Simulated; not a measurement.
# TiClO: the cost of one run

Program: an electronic-structure code. Level of theory: DFT PBE+U (U_eff = 3 eV on Ti 3d), scalar-relativistic, plane waves, PAW. These are calculated values, not measurements.

The runs add the D3(BJ) dispersion term to the functional named.

### 1 The system as given

The structure is orthorhombic, space group Pmmn (No. 59). Conventional cell: a = 3.380 Å, b = 3.790 Å, c = 8.030 Å, α = 90.00°, β = 90.00°, γ = 90.00°. Ti (site symmetry mm2) is surrounded by 4 O at 1.95 to 2.26 Å and 2 Cl at 2.32 Å. Cl (site symmetry mm2) has 2 Ti at 2.32 Å as nearest neighbours. 

As a file:

```cif
data_structure
_symmetry_space_group_name_H-M 'P 1'
_symmetry_Int_Tables_number 1
_cell_length_a 3.3800
_cell_length_b 3.7900
_cell_length_c 8.0300
_cell_angle_alpha 90.000
_cell_angle_beta 90.000
_cell_angle_gamma 90.000
_cell_volume 102.87
loop_
_atom_site_label
_atom_site_type_symbol
_atom_site_fract_x
_atom_site_fract_y
_atom_site_fract_z
_atom_site_occupancy
Ti1 Ti 0.00000 0.50000 0.12200 1
Ti2 Ti 0.50000 0.00000 0.87800 1
Cl1 Cl 0.50000 0.50000 0.32000 1
Cl2 Cl 0.00000 0.00000 0.68000 1
O1 O 0.50000 0.50000 0.93500 1
O2 O 0.00000 0.00000 0.06500 1
```

Starting moments: Ti 1.00 μB.

### 2 First run, at the start cell

input.yaml reads:

```yaml
crystal:
  lattice:
    - [3.38, 0.0, 0.0]
    - [0.0, 3.79, 0.0]
    - [0.0, 0.0, 8.03]
  atoms:
    - { symbol: Ti, position: [0.0, 0.5, 0.122], spin: 1.0 }
    - { symbol: Ti, position: [0.5, 0.0, 0.878], spin: 1.0 }
    - { symbol: Cl, position: [0.5, 0.5, 0.32] }
    - { symbol: Cl, position: [0.0, 0.0, 0.68] }
    - { symbol: O, position: [0.5, 0.5, 0.935] }
    - { symbol: O, position: [0.0, 0.0, 0.065] }
basis:
  ecutwfc: 420
  ecutrho_ratio: 4
kpoints:
  mp_grid: { grid: [4, 4, 2] }
hamiltonian:
  xc: pbe
  hubbard: { sites: [{ species: Ti, l: d, u_eff: 3.0 }] }
  dispersion: d3bj
scf:
  occupations: { method: gaussian, width: 0.05 }
output:
  forces: true
  stress: true
  eigenvalues: true
  populations: true
  hubbard: { sites: [{ species: Ti, l: d }] }
magnetization:
  spin_polarized: true
```

Run with:

```bash
dft run input.yaml --threads 8 --pin off --max-ram 22528MiB --backend cpu --events-out ev --progress --plain --runs-dir out
```

Q: Estimate wall time and peak memory on 8 threads of Intel Xeon 6975P-C (Granite Rapids), shared host.

About 8.4 s, with a peak of 0.83 GiB.
